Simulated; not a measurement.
# C₂H₈AlClO: one molecule under many settings, part 2 of 2

Gaussian basis; the settings change from run to run. Earlier steps stand in the parts before.

## 7. wPBEh/def2-mTZVPP

Options: relativity set to scalar.

Input file in.yaml:

```yaml
crystal:
  periodic: [false, false, false]
  atoms:
    - {symbol: C, position_ang: [-1.802923, 0.041339, -0.753428]}
    - {symbol: Al, position_ang: [0.110235, 0.121378, -0.393219]}
    - {symbol: C, position_ang: [1.129094, -1.377707, 0.347786]}
    - {symbol: O, position_ang: [0.304230, 1.462947, 1.100228]}
    - {symbol: Cl, position_ang: [1.228880, 1.407483, -1.740080]}
    - {symbol: H, position_ang: [-2.358847, -0.389204, 0.085711]}
    - {symbol: H, position_ang: [-2.221927, 1.030715, -0.958255]}
    - {symbol: H, position_ang: [-2.011861, -0.581383, -1.629267]}
    - {symbol: H, position_ang: [2.163667, -1.113217, 0.589793]}
    - {symbol: H, position_ang: [0.666044, -1.791851, 1.250685]}
    - {symbol: H, position_ang: [1.181596, -2.198779, -0.374692]}
    - {symbol: H, position_ang: [0.871756, 1.147487, 1.813136]}
    - {symbol: H, position_ang: [0.760455, 2.205994, 0.676400]}
basis:
  gaussian: {orbitals: def2-mTZVPP}
hamiltonian: {xc: {name: wPBEh}, pseudopotentials: {relativity: scalar}}
output: {forces: true}
```

The run is started by

```bash
$ dft run in.yaml --threads 4 --pin off --events-out ev --progress --plain --max-ram 10444MiB
```

Log:

```text
Functional definition: wPBEh
  name "wPBEh"
  cite "Heyd, Scuseria & Ernzerhof, J. Chem. Phys. 118, 8207 (2003) doi:10.1063/1.1564060"
  cite "Krukau, Vydrov, Izmaylov & Scuseria, J. Chem. Phys. 125, 224106 (2006) doi:10.1063/1.2404663"
  cite "Heyd & Scuseria, J. Chem. Phys. 120, 7274 (2004) doi:10.1063/1.1668634"
  cite "Ernzerhof & Perdew, J. Chem. Phys. 109, 3313 (1998) doi:10.1063/1.476928"
  cite "Perdew, Burke & Ernzerhof, Phys. Rev. Lett. 77, 3865 (1996) doi:10.1103/PhysRevLett.77.3865"
  parent pbe
  parameter a = 0.25
  parameter omega = 0.11/bohr
  exchange = wpbe_x - a*pbe_x_sr(omega) + a*exact_x_sr(omega)
  correlation = pbe_c
1392 factors; integrals over basis functions are off by at most 1.1e-3 eV
114 factors; integrals over basis functions are off by at most 3.1e-7 eV
mean field evaluation 1: about -23399.2809 eV, gradient 8.0e1 eV
mean field evaluation 2: about -23391.2898 eV, gradient 9.5e1 eV
mean field evaluation 4: about -23412.3292 eV, gradient 4.8e0 eV
mean field evaluation 8: about -23412.5264 eV, gradient 2.1e-1 eV
mean field evaluation 16: about -23412.5265 eV, gradient 7.8e-5 eV
mean field -23412.52646022 eV, -860.3944778328 hartree, gradient 9.9e-6 eV, S^2 0.000000; 0 other end points of the search recorded, 0 dependent functions left out
the calculation of the forces begins
reference -23412.52650222 eV, -860.3944793762 hartree; 29, 29 occupied and 122, 122 virtual orbitals, 1392 factors
Total energy: -23412.52650222 eV, -860.3944793762 hartree
Relativity: scalar
Atom 0 at    -1.802923     0.041339    -0.753428 Å, force    -0.039047    -0.002365    -0.006467 eV/Å
Atom 1 at     0.110235     0.121378    -0.393219 Å, force    -0.032146    -0.105099    -0.008065 eV/Å
Atom 2 at     1.129094    -1.377707     0.347786 Å, force     0.013425    -0.024716     0.017952 eV/Å
Atom 3 at     0.304230     1.462947     1.100228 Å, force    -0.089482     0.019158     0.026280 eV/Å
Atom 4 at     1.228880     1.407483    -1.740080 Å, force     0.059246     0.081278    -0.067687 eV/Å
Atom 5 at    -2.358847    -0.389204     0.085711 Å, force    -0.016744    -0.003785     0.001514 eV/Å
Atom 6 at    -2.221927     1.030715    -0.958255 Å, force    -0.019741     0.005365    -0.008241 eV/Å
Atom 7 at    -2.011861    -0.581383    -1.629267 Å, force    -0.014625     0.000899    -0.007716 eV/Å
Atom 8 at     2.163667    -1.113217     0.589793 Å, force     0.013611    -0.010513    -0.001570 eV/Å
Atom 9 at     0.666044    -1.791851     1.250685 Å, force     0.002515    -0.018328     0.007313 eV/Å
Atom 10 at     1.181596    -2.198779    -0.374692 Å, force     0.011262    -0.015972     0.005346 eV/Å
Atom 11 at     0.871756     1.147487     1.813136 Å, force     0.051546     0.021938     0.020359 eV/Å
Atom 12 at     0.760455     2.205994     0.676400 Å, force     0.060181     0.052140     0.020981 eV/Å
Dipole moment:     0.093396     0.192551     0.844951 e Å
```

Run time: 3.1 s. Hardware: 4 threads of Arm Neoverse V1, shared host; peak memory 0.39 GiB.

Largest force 0.121 eV/Å, dipole 4.19 D.

## 8. LC-wPBE/def2-mTZVPP

Options: atoms shaken by 0.03 Å, the search for lower states set to off.

Input file in.yaml:

```yaml
crystal:
  periodic: [false, false, false]
  atoms:
    - {symbol: C, position_ang: [-1.781091, 0.030062, -0.738543]}
    - {symbol: Al, position_ang: [0.149015, 0.113156, -0.390996]}
    - {symbol: C, position_ang: [1.131264, -1.418657, 0.350562]}
    - {symbol: O, position_ang: [0.309481, 1.499861, 1.134289]}
    - {symbol: Cl, position_ang: [1.247474, 1.465941, -1.717849]}
    - {symbol: H, position_ang: [-2.365057, -0.372661, 0.076974]}
    - {symbol: H, position_ang: [-2.208799, 1.031015, -0.948684]}
    - {symbol: H, position_ang: [-2.021708, -0.579952, -1.635210]}
    - {symbol: H, position_ang: [2.178599, -1.137917, 0.586235]}
    - {symbol: H, position_ang: [0.594091, -1.816208, 1.266691]}
    - {symbol: H, position_ang: [1.153739, -2.187440, -0.393969]}
    - {symbol: H, position_ang: [0.868586, 1.149621, 1.837282]}
    - {symbol: H, position_ang: [0.775877, 2.179842, 0.639550]}
basis:
  gaussian: {orbitals: def2-mTZVPP}
hamiltonian: {xc: {name: LC-wPBE}}
scf: {lower_state_search: off}
```

The command is unchanged.

Log, cut to the lines that bear on the results:

```text
Functional definition: LC-wPBE
  name "LC-wPBE"
  cite "Vydrov & Scuseria, J. Chem. Phys. 125, 234109 (2006) doi:10.1063/1.2409292"
  cite "Heyd & Scuseria, J. Chem. Phys. 120, 7274 (2004) doi:10.1063/1.1668634"
  cite "Ernzerhof & Perdew, J. Chem. Phys. 109, 3313 (1998) doi:10.1063/1.476928"
  cite "Perdew, Burke & Ernzerhof, Phys. Rev. Lett. 77, 3865 (1996) doi:10.1103/PhysRevLett.77.3865"
  parent pbe
[...]
1476 factors; their error is unknown
504 factors; integrals over basis functions are off by at most 2.6e-5 eV
[...]
mean field -23368.41454014 eV, -858.7733946698 hartree, gradient 2.0e-6 eV, S^2 0.000000; 0 other end points of the search recorded, 0 dependent functions left out
reference -23368.41454015 eV, -858.7733946701 hartree; 29, 29 occupied and 122, 122 virtual orbitals, 1476 factors
Total energy: -23368.41454015 eV, -858.7733946701 hartree
Checks for a lower state left out: stability, starts, cluster_reference, orbital_swaps, neighbouring_geometries, increment
```

Run time: 1.2 s. Hardware: 4 threads of Arm Neoverse V1, shared host; peak memory 0.25 GiB.

## 9. B97/def2-TZVPP

Input file in.yaml:

```yaml
crystal:
  periodic: [false, false, false]
  atoms:
    - {symbol: C, position_ang: [-1.802923, 0.041339, -0.753428]}
    - {symbol: Al, position_ang: [0.110235, 0.121378, -0.393219]}
    - {symbol: C, position_ang: [1.129094, -1.377707, 0.347786]}
    - {symbol: O, position_ang: [0.304230, 1.462947, 1.100228]}
    - {symbol: Cl, position_ang: [1.228880, 1.407483, -1.740080]}
    - {symbol: H, position_ang: [-2.358847, -0.389204, 0.085711]}
    - {symbol: H, position_ang: [-2.221927, 1.030715, -0.958255]}
    - {symbol: H, position_ang: [-2.011861, -0.581383, -1.629267]}
    - {symbol: H, position_ang: [2.163667, -1.113217, 0.589793]}
    - {symbol: H, position_ang: [0.666044, -1.791851, 1.250685]}
    - {symbol: H, position_ang: [1.181596, -2.198779, -0.374692]}
    - {symbol: H, position_ang: [0.871756, 1.147487, 1.813136]}
    - {symbol: H, position_ang: [0.760455, 2.205994, 0.676400]}
basis:
  gaussian: {orbitals: def2-TZVPP}
hamiltonian: {xc: {name: B97}}
```

Same command.

Log, cut to the lines that bear on the results:

```text
Functional definition: B97
  name "B97"
  cite "Becke, J. Chem. Phys. 107, 8554 (1997) doi:10.1063/1.475007"
[...]
      + integral(e_c_pw_opposite_spin*poly(b97_u_opposite, cos0, cos1, cos2))
1584 factors; their error is unknown
[...]
mean field -23373.10893668 eV, -858.9459105608 hartree, gradient 8.1e-5 eV, S^2 0.000000; 0 other end points of the search recorded, 0 dependent functions left out
reference -23373.10896576 eV, -858.9459116293 hartree; 29, 29 occupied and 260, 260 virtual orbitals, 1584 factors
Total energy: -23373.10896576 eV, -858.9459116293 hartree
```

Run time: 9 s. Hardware: 4 threads of Arm Neoverse V1, shared host; peak memory 0.71 GiB.

## 10. wPBEh/6-31G*

Edit in.yaml of step 9 so:

```diff
@@ -17,3 +17,4 @@
 basis:
-  gaussian: {orbitals: def2-TZVPP}
-hamiltonian: {xc: {name: B97}}
+  gaussian: {orbitals: "6-31G*"}
+hamiltonian: {xc: {name: wPBEh}}
+output: {forces: true}
```

The command is unchanged.

Log, cut to the lines that bear on the results:

```text
Functional definition: wPBEh
  name "wPBEh"
  cite "Heyd, Scuseria & Ernzerhof, J. Chem. Phys. 118, 8207 (2003) doi:10.1063/1.1564060"
  cite "Krukau, Vydrov, Izmaylov & Scuseria, J. Chem. Phys. 125, 224106 (2006) doi:10.1063/1.2404663"
  cite "Heyd & Scuseria, J. Chem. Phys. 120, 7274 (2004) doi:10.1063/1.1668634"
  cite "Ernzerhof & Perdew, J. Chem. Phys. 109, 3313 (1998) doi:10.1063/1.476928"
  cite "Perdew, Burke & Ernzerhof, Phys. Rev. Lett. 77, 3865 (1996) doi:10.1103/PhysRevLett.77.3865"
  parent pbe
[...]
994 factors; integrals over basis functions are off by at most 7.5e-4 eV
138 factors; integrals over basis functions are off by at most 2.5e-7 eV
[...]
mean field -23362.37061663 eV, -858.5512845775 hartree, gradient 2.9e-5 eV, S^2 0.000000; 0 other end points of the search recorded, 0 dependent functions left out
[...]
Atom 3 at     0.304230     1.462947     1.100228 Å, force    -0.284203     0.008511    -0.011118 eV/Å
Atom 4 at     1.228880     1.407483    -1.740080 Å, force     0.113157     0.108659    -0.131134 eV/Å
Atom 5 at    -2.358847    -0.389204     0.085711 Å, force    -0.055318    -0.028458     0.063208 eV/Å
Atom 6 at    -2.221927     1.030715    -0.958255 Å, force    -0.062396     0.071239    -0.018142 eV/Å
Atom 7 at    -2.011861    -0.581383    -1.629267 Å, force    -0.033341    -0.044358    -0.070952 eV/Å
Atom 8 at     2.163667    -1.113217     0.589793 Å, force     0.099189    -0.015538     0.029708 eV/Å
Atom 9 at     0.666044    -1.791851     1.250685 Å, force    -0.022070    -0.041737     0.075203 eV/Å
Atom 10 at     1.181596    -2.198779    -0.374692 Å, force     0.014553    -0.065606    -0.050279 eV/Å
Atom 11 at     0.871756     1.147487     1.813136 Å, force     0.180018    -0.091294     0.183897 eV/Å
Atom 12 at     0.760455     2.205994     0.676400 Å, force     0.128199     0.216852    -0.058955 eV/Å
Dipole moment:     0.098870     0.169836     0.898949 e Å
```

It took 1.9 s on 4 threads of Arm Neoverse V1, shared host.

Largest force 0.285 eV/Å, dipole 4.42 D.

## 11. All runs side by side

| level | charge | multiplicity | geometry | functions | energy (eV) | time |
| --- | --- | --- | --- | --- | --- | --- |
| CAM-B3LYP/def2-TZVP | 0 | 1 | scaled | 215 | -23375.036 | 3.2 s |
| r2SCAN/def2-mTZVPP | 0 | 1 | relaxed | 151 | -23372.630 | 6 s |
| LC-wPBE/cc-pVDZ | 0 | 1 | shaken | 118 | -23366.154 | 7 s |
| revPBE/def2-TZVPP | 0 | 1 | relaxed | 289 | -23419.497 | 3.1 s |
| r2SCAN/def2-mTZVPP | 0 | 3 | relaxed | 151 | -23366.425 | 45 s |
| wPBEh/def2-mTZVPP | 0 | 1 | relaxed | 151 | -23412.527 | 3.1 s |
| LC-wPBE/def2-mTZVPP | 0 | 1 | shaken | 151 | -23368.415 | 1.2 s |
| B97/def2-TZVPP | 0 | 1 | relaxed | 289 | -23373.109 | 9 s |
| wPBEh/6-31G* | 0 | 1 | relaxed | 99 | -23362.371 | 1.9 s |

## 12. Outcome

What follows sums up all 2 parts.

```
                                         quantity                       value
                                             runs                           9
                                         quickest  LC-wPBE/def2-mTZVPP, 1.2 s
                                          slowest    r2SCAN/def2-mTZVPP, 45 s
spread of total energies, same state and geometry                     57.1 eV
                  dipole, same state and geometry              4.19 to 4.42 D
```

r2SCAN/def2-mTZVPP took 36 times as long as LC-wPBE/def2-mTZVPP. The jobs differ in tasks and options as well as level. Total energies at one charge and spin differ by 57 eV between levels, so only differences within one level mean anything. Some of these runs are scalar-relativistic and others not, which shifts the totals of all-electron atoms past neon by several eV an atom and more; core potentials, where a basis has them, take the core out of the total altogether. At the PBE0-D4/def2-TZVP geometry and in the same state, the sound runs without point charges leave forces up to 0.29 eV/Å (r2SCAN/def2-mTZVPP), against 4.2 eV/Å where the atoms were moved. At that geometry and state the dipole changes by 6 % between the lowest and highest value.
